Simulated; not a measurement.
# C₂H₉FSi₂: a spread of methods and bases, part 2 of 2

Gaussian basis; the settings change from run to run. Earlier steps stand in the parts before.

### Step 7. B97/aug-cc-pVTZ

This run has atoms shaken by 0.08 Å, a point charge of 2.00 e beside it.

File in.yaml:

```yaml
crystal:
  periodic: [false, false, false]
  atoms:
    - {symbol: C, position_ang: [-1.294483, -0.431681, 2.149817]}
    - {symbol: Si, position_ang: [0.073911, 0.131793, 1.167697]}
    - {symbol: Si, position_ang: [-0.114109, -0.113139, -1.181735]}
    - {symbol: C, position_ang: [1.154495, 0.462298, -2.139740]}
    - {symbol: F, position_ang: [-1.415386, 0.661793, -1.621036]}
    - {symbol: H, position_ang: [-2.236606, 0.046401, 1.902419]}
    - {symbol: H, position_ang: [-1.661471, -1.603166, 2.018663]}
    - {symbol: H, position_ang: [-1.217372, -0.246989, 3.219941]}
    - {symbol: H, position_ang: [1.301122, -0.692728, 1.697511]}
    - {symbol: H, position_ang: [0.522376, 1.428860, 1.331664]}
    - {symbol: H, position_ang: [-0.343825, -1.601222, -1.522338]}
    - {symbol: H, position_ang: [1.020795, 0.488325, -3.179706]}
    - {symbol: H, position_ang: [1.451322, 1.538362, -1.757990]}
    - {symbol: H, position_ang: [2.208520, -0.190499, -1.814263]}
basis:
  gaussian: {orbitals: aug-cc-pVTZ, point_charges: [{charge: 2.00, position_ang: [5.875, 0.615, 0.275]}]}
hamiltonian: {xc: {name: B97}}
output: {forces: true}
```

Run with:

```console
$ dft run in.yaml --threads 4 --pin off --events-out ev --progress --plain --max-ram 10444MiB
```

Standard output (excerpt; [...] marks lines left out):

```text
Functional definition: B97
  name "B97"
  cite "Becke, J. Chem. Phys. 107, 8554 (1997) doi:10.1063/1.475007"
[...]
      + integral(e_c_pw_opposite_spin*poly(b97_u_opposite, cos0, cos1, cos2))
1868 factors; their error is unknown
[...]
mean field -20692.58215671 eV, -760.4383683233 hartree, gradient 2.1e-5 eV, S^2 0.000000; 2 other end points of the search recorded, 0 dependent functions left out
[...]
reference -20692.58222862 eV, -760.4383709656 hartree; 29, 29 occupied and 416, 416 virtual orbitals, 1868 factors
Total energy: -20692.58222862 eV, -760.4383709656 hartree
Atom 0 at    -1.294483    -0.431681     2.149817 Å, force    -3.413968    -3.248975     0.947459 eV/Å
Atom 1 at     0.073911     0.131793     1.167697 Å, force     1.822685    -2.458083    -1.081127 eV/Å
Atom 2 at    -0.114109    -0.113139    -1.181735 Å, force    -3.261033    -3.922115     2.831176 eV/Å
[...]
Atom 4 at    -1.415386     0.661793    -1.621036 Å, force    -1.296667     0.858698    -0.342088 eV/Å
Atom 5 at    -2.236606     0.046401     1.902419 Å, force    -0.201172     0.500485    -0.340917 eV/Å
Atom 6 at    -1.661471    -1.603166     2.018663 Å, force     1.494273     2.741868     0.250375 eV/Å
Atom 7 at    -1.217372    -0.246989     3.219941 Å, force     0.385344    -0.146268     0.158822 eV/Å
Atom 8 at     1.301122    -0.692728     1.697511 Å, force    -0.288436     0.396831    -0.548843 eV/Å
Atom 9 at     0.522376     1.428860     1.331664 Å, force     0.563515     2.493399     0.562558 eV/Å
Atom 10 at    -0.343825    -1.601222    -1.522338 Å, force     0.119532     0.730672     0.216730 eV/Å
Atom 11 at     1.020795     0.488325    -3.179706 Å, force     0.066128    -0.108010    -1.523266 eV/Å
Atom 12 at     1.451322     1.538362    -1.757990 Å, force    -0.610808    -1.623601    -0.967659 eV/Å
Atom 13 at     2.208520    -0.190499    -1.814263 Å, force    -2.717174     1.422699    -1.157103 eV/Å
Dipole moment:    -0.619099    -0.040558     0.060670 e Å
```

Run time: 16 s. Hardware: 4 threads of AMD EPYC 9R45, shared host; peak memory 2.5 GiB.

Largest force 8.015 eV/Å, dipole 2.99 D.

### Step 8. B97/6-31G*

File in.yaml:

```yaml
crystal:
  periodic: [false, false, false]
  atoms:
    - {symbol: C, position_ang: [-1.338873, -0.464819, 2.137595]}
    - {symbol: Si, position_ang: [0.178076, 0.080535, 1.177385]}
    - {symbol: Si, position_ang: [-0.118655, -0.145107, -1.138981]}
    - {symbol: C, position_ang: [1.317911, 0.495699, -2.133261]}
    - {symbol: F, position_ang: [-1.442263, 0.677077, -1.561082]}
    - {symbol: H, position_ang: [-2.208713, 0.128774, 1.848282]}
    - {symbol: H, position_ang: [-1.564544, -1.515028, 1.940481]}
    - {symbol: H, position_ang: [-1.183812, -0.344398, 3.211831]}
    - {symbol: H, position_ang: [1.362546, -0.741848, 1.564209]}
    - {symbol: H, position_ang: [0.508508, 1.501080, 1.491089]}
    - {symbol: H, position_ang: [-0.381931, -1.569403, -1.495180]}
    - {symbol: H, position_ang: [1.122270, 0.400766, -3.204096]}
    - {symbol: H, position_ang: [1.517427, 1.545936, -1.909536]}
    - {symbol: H, position_ang: [2.219157, -0.078365, -1.899938]}
basis:
  gaussian: {orbitals: "6-31G*"}
hamiltonian: {xc: {name: B97}}
output: {forces: true}
```

Same command.

Standard output (excerpt; [...] marks lines left out):

```text
Functional definition: B97
  name "B97"
  cite "Becke, J. Chem. Phys. 107, 8554 (1997) doi:10.1063/1.475007"
[...]
      + integral(e_c_pw_opposite_spin*poly(b97_u_opposite, cos0, cos1, cos2))
1028 factors; integrals over basis functions are off by at most 8.0e-4 eV
[...]
mean field -20690.29959262 eV, -760.3544856399 hartree, gradient 2.4e-5 eV, S^2 0.000000; 0 other end points of the search recorded, 0 dependent functions left out
[...]
reference -20690.29961744 eV, -760.3544865520 hartree; 29, 29 occupied and 72, 72 virtual orbitals, 1028 factors
Total energy: -20690.29961744 eV, -760.3544865520 hartree
Atom 0 at    -1.338873    -0.464819     2.137595 Å, force    -0.085510    -0.031266     0.094367 eV/Å
Atom 1 at     0.178076     0.080535     1.177385 Å, force     0.255998     0.060001    -0.198971 eV/Å
[...]
Atom 4 at    -1.442263     0.677077    -1.561082 Å, force    -0.576491     0.350094    -0.186541 eV/Å
Atom 5 at    -2.208713     0.128774     1.848282 Å, force    -0.156225     0.080491    -0.023678 eV/Å
Atom 6 at    -1.564544    -1.515028     1.940481 Å, force    -0.061544    -0.171675    -0.008878 eV/Å
Atom 7 at    -1.183812    -0.344398     3.211831 Å, force    -0.007163     0.007346     0.184167 eV/Å
Atom 8 at     1.362546    -0.741848     1.564209 Å, force     0.052860    -0.018015     0.045361 eV/Å
Atom 9 at     0.508508     1.501080     1.491089 Å, force     0.024541     0.047631     0.036101 eV/Å
Atom 10 at    -0.381931    -1.569403    -1.495180 Å, force     0.028124    -0.102283    -0.003037 eV/Å
Atom 11 at     1.122270     0.400766    -3.204096 Å, force     0.002670     0.006652    -0.181753 eV/Å
Atom 12 at     1.517427     1.545936    -1.909536 Å, force     0.055546     0.169493     0.005527 eV/Å
Atom 13 at     2.219157    -0.078365    -1.899938 Å, force     0.179116    -0.068116     0.002029 eV/Å
Dipole moment:     0.183248    -0.104495     0.082064 e Å
```

It took 1.8 s on 4 threads of AMD EPYC 9R45, shared host; peak memory 0.67 GiB.

Largest force 0.700 eV/Å, dipole 1.09 D.

### Step 9. B2PLYP/cc-pVTZ-DK

This run has atoms shaken by 0.08 Å, high accuracy.

File in.yaml:

```yaml
crystal:
  periodic: [false, false, false]
  atoms:
    - {symbol: C, position_ang: [-1.518378, -0.501768, 2.276701]}
    - {symbol: Si, position_ang: [0.178724, 0.144561, 1.242817]}
    - {symbol: Si, position_ang: [-0.114942, -0.085467, -1.143963]}
    - {symbol: C, position_ang: [1.267423, 0.514946, -2.213064]}
    - {symbol: F, position_ang: [-1.315141, 0.796655, -1.473343]}
    - {symbol: H, position_ang: [-2.263841, 0.144546, 1.861053]}
    - {symbol: H, position_ang: [-1.542642, -1.520378, 1.946435]}
    - {symbol: H, position_ang: [-1.162068, -0.320403, 3.247616]}
    - {symbol: H, position_ang: [1.350139, -0.704059, 1.596861]}
    - {symbol: H, position_ang: [0.564710, 1.512519, 1.536695]}
    - {symbol: H, position_ang: [-0.342414, -1.611380, -1.552005]}
    - {symbol: H, position_ang: [0.988660, 0.321712, -3.209097]}
    - {symbol: H, position_ang: [1.571068, 1.450127, -1.862251]}
    - {symbol: H, position_ang: [2.158482, -0.087062, -1.789599]}
basis:
  gaussian: {orbitals: cc-pVTZ-DK}
hamiltonian: {xc: {name: B2PLYP}}
accuracy: high
```

The command is unchanged.

Standard output (excerpt; [...] marks lines left out):

```text
Functional definition: B2PLYP
  name "B2PLYP"
  cite "Grimme, J. Chem. Phys. 124, 034108 (2006) doi:10.1063/1.2148954"
  cite "Becke, Phys. Rev. A 38, 3098 (1988) doi:10.1103/PhysRevA.38.3098"
  cite "Lee, Yang & Parr, Phys. Rev. B 37, 785 (1988) doi:10.1103/PhysRevB.37.785"
[...]
5112 factors; integrals over basis functions are off by at most 2.7e-8 eV
[...]
mean field -20714.80741607 eV, -761.2551315398 hartree, gradient 2.8e-8 eV, S^2 0.000000; 0 other end points of the search recorded, 0 dependent functions left out
13 core orbitals not correlated: weight in the atoms' cores, before any rotation towards them, 1.000 or more for the frozen orbitals, at most 0.000 for the correlated occupied ones
reference -20714.80745033 eV, -761.2551327988 hartree; 16, 16 occupied and 255, 255 virtual orbitals, 5112 factors
second order -28.18222015 eV of doubles, -0.00000000 eV of singles
Total energy: -20722.41664977 eV, -761.5347657205 hartree
Relativity: scalar
```

It took 12 s on 4 threads of AMD EPYC 9R45, shared host; peak memory 2.4 GiB.

### Step 10. PBE/cc-pVTZ

Set apart from the defaults: charge -1, multiplicity 2, D4 dispersion.

File in.yaml:

```yaml
crystal:
  periodic: [false, false, false]
  atoms:
    - {symbol: C, position_ang: [-1.338873, -0.464819, 2.137595]}
    - {symbol: Si, position_ang: [0.178076, 0.080535, 1.177385]}
    - {symbol: Si, position_ang: [-0.118655, -0.145107, -1.138981]}
    - {symbol: C, position_ang: [1.317911, 0.495699, -2.133261]}
    - {symbol: F, position_ang: [-1.442263, 0.677077, -1.561082]}
    - {symbol: H, position_ang: [-2.208713, 0.128774, 1.848282]}
    - {symbol: H, position_ang: [-1.564544, -1.515028, 1.940481]}
    - {symbol: H, position_ang: [-1.183812, -0.344398, 3.211831]}
    - {symbol: H, position_ang: [1.362546, -0.741848, 1.564209]}
    - {symbol: H, position_ang: [0.508508, 1.501080, 1.491089]}
    - {symbol: H, position_ang: [-0.381931, -1.569403, -1.495180]}
    - {symbol: H, position_ang: [1.122270, 0.400766, -3.204096]}
    - {symbol: H, position_ang: [1.517427, 1.545936, -1.909536]}
    - {symbol: H, position_ang: [2.219157, -0.078365, -1.899938]}
basis:
  gaussian: {orbitals: cc-pVTZ}
total_charge: -1
magnetization: {spin_polarized: true, initial_magnetization: 1}
hamiltonian: {xc: {name: PBE}, dispersion: d4}
```

Launched as before.

Standard output:

```text
Functional definition: PBE
  name "PBE"
  cite "Perdew, Burke & Ernzerhof, Phys. Rev. Lett. 77, 3865 (1996) doi:10.1103/PhysRevLett.77.3865"
  parent pbe
  parameter kappa = 0.804
  parameter beta = 0.06672455060314922
  exchange = pbe_x(kappa = kappa, mu = beta*pi^2/3)
  correlation = pbe_c(beta = beta)
1564 factors; their error is unknown
mean field evaluation 1: about -20669.7738 eV, gradient 5.1e1 eV
mean field evaluation 2: about -20647.9838 eV, gradient 7.6e1 eV
mean field evaluation 4: about -20681.5236 eV, gradient 1.1e1 eV
mean field evaluation 8: about -20682.1452 eV, gradient 3.4e-1 eV
mean field evaluation 16: about -20682.0802 eV, gradient 3.7e-3 eV
mean field evaluation 32: about -20680.2555 eV, gradient 3.4e0 eV
mean field -20682.08015006 eV, -760.0524266973 hartree, gradient 1.1e-5 eV, S^2 0.751568; 4 other end points of the search recorded, 0 dependent functions left out
reference -20682.08020186 eV, -760.0524286009 hartree; 30, 29 occupied and 254, 255 virtual orbitals, 1564 factors
Total energy: -20682.41782132 eV, -760.0648358870 hartree
```

Wall time 4.5 s (4 threads of AMD EPYC 9R45, shared host); peak memory 0.67 GiB.

⟨S²⟩ 0.752.

### Step 11. All runs side by side

```
              level  charge  multiplicity              geometry  functions  energy (eV)   time
    wB97M-V/pcseg-2       0             1               relaxed        284   -20694.336    6 s
     PBEsol/cc-pVTZ       0             1               relaxed        284   -20636.265  1.1 s
PBE0-DH/def2-mTZVPP       0             1               relaxed        161   -20683.931  1.4 s
     B97/def2-TZVPD       0             1                shaken        281   -20692.268   22 s
   RPA/ANO-RCC-VTZP       0             1               relaxed        284   -20707.872  6.5 s
    B97/aug-cc-pVTZ       0             1  shaken, point charge        445   -20692.582   16 s
         B97/6-31G*       0             1               relaxed        101   -20690.300  1.8 s
  B2PLYP/cc-pVTZ-DK       0             1                shaken        284   -20722.417   12 s
        PBE/cc-pVTZ      -1             2               relaxed        284   -20682.418  4.5 s
```

### Step 12. Outcome

The summary covers parts 1 to 2.

| quantity | value |
| --- | --- |
| runs | 9 |
| quickest | PBEsol/cc-pVTZ, 1.1 s |
| slowest | B97/def2-TZVPD, 22 s |
| spread of total energies, same state and geometry | 71.6 eV |
| dipole, same state and geometry | 1.09 to 1.23 D |

Run time spans a factor of 20, from PBEsol/cc-pVTZ to B97/def2-TZVPD. The jobs differ in tasks and options as well as level. The totals spread over 72 eV; they can't be compared across methods or bases. Some of these runs are scalar-relativistic and others not, which shifts the totals of all-electron atoms past neon by eV; core potentials, where a basis has them, take the core out of the total altogether. At the PBE0-D4/def2-TZVP geometry and in the same state, runs without warnings or point charges leave forces up to 0.70 eV/Å (B97/6-31G*), against 9.8 eV/Å where the atoms were moved.
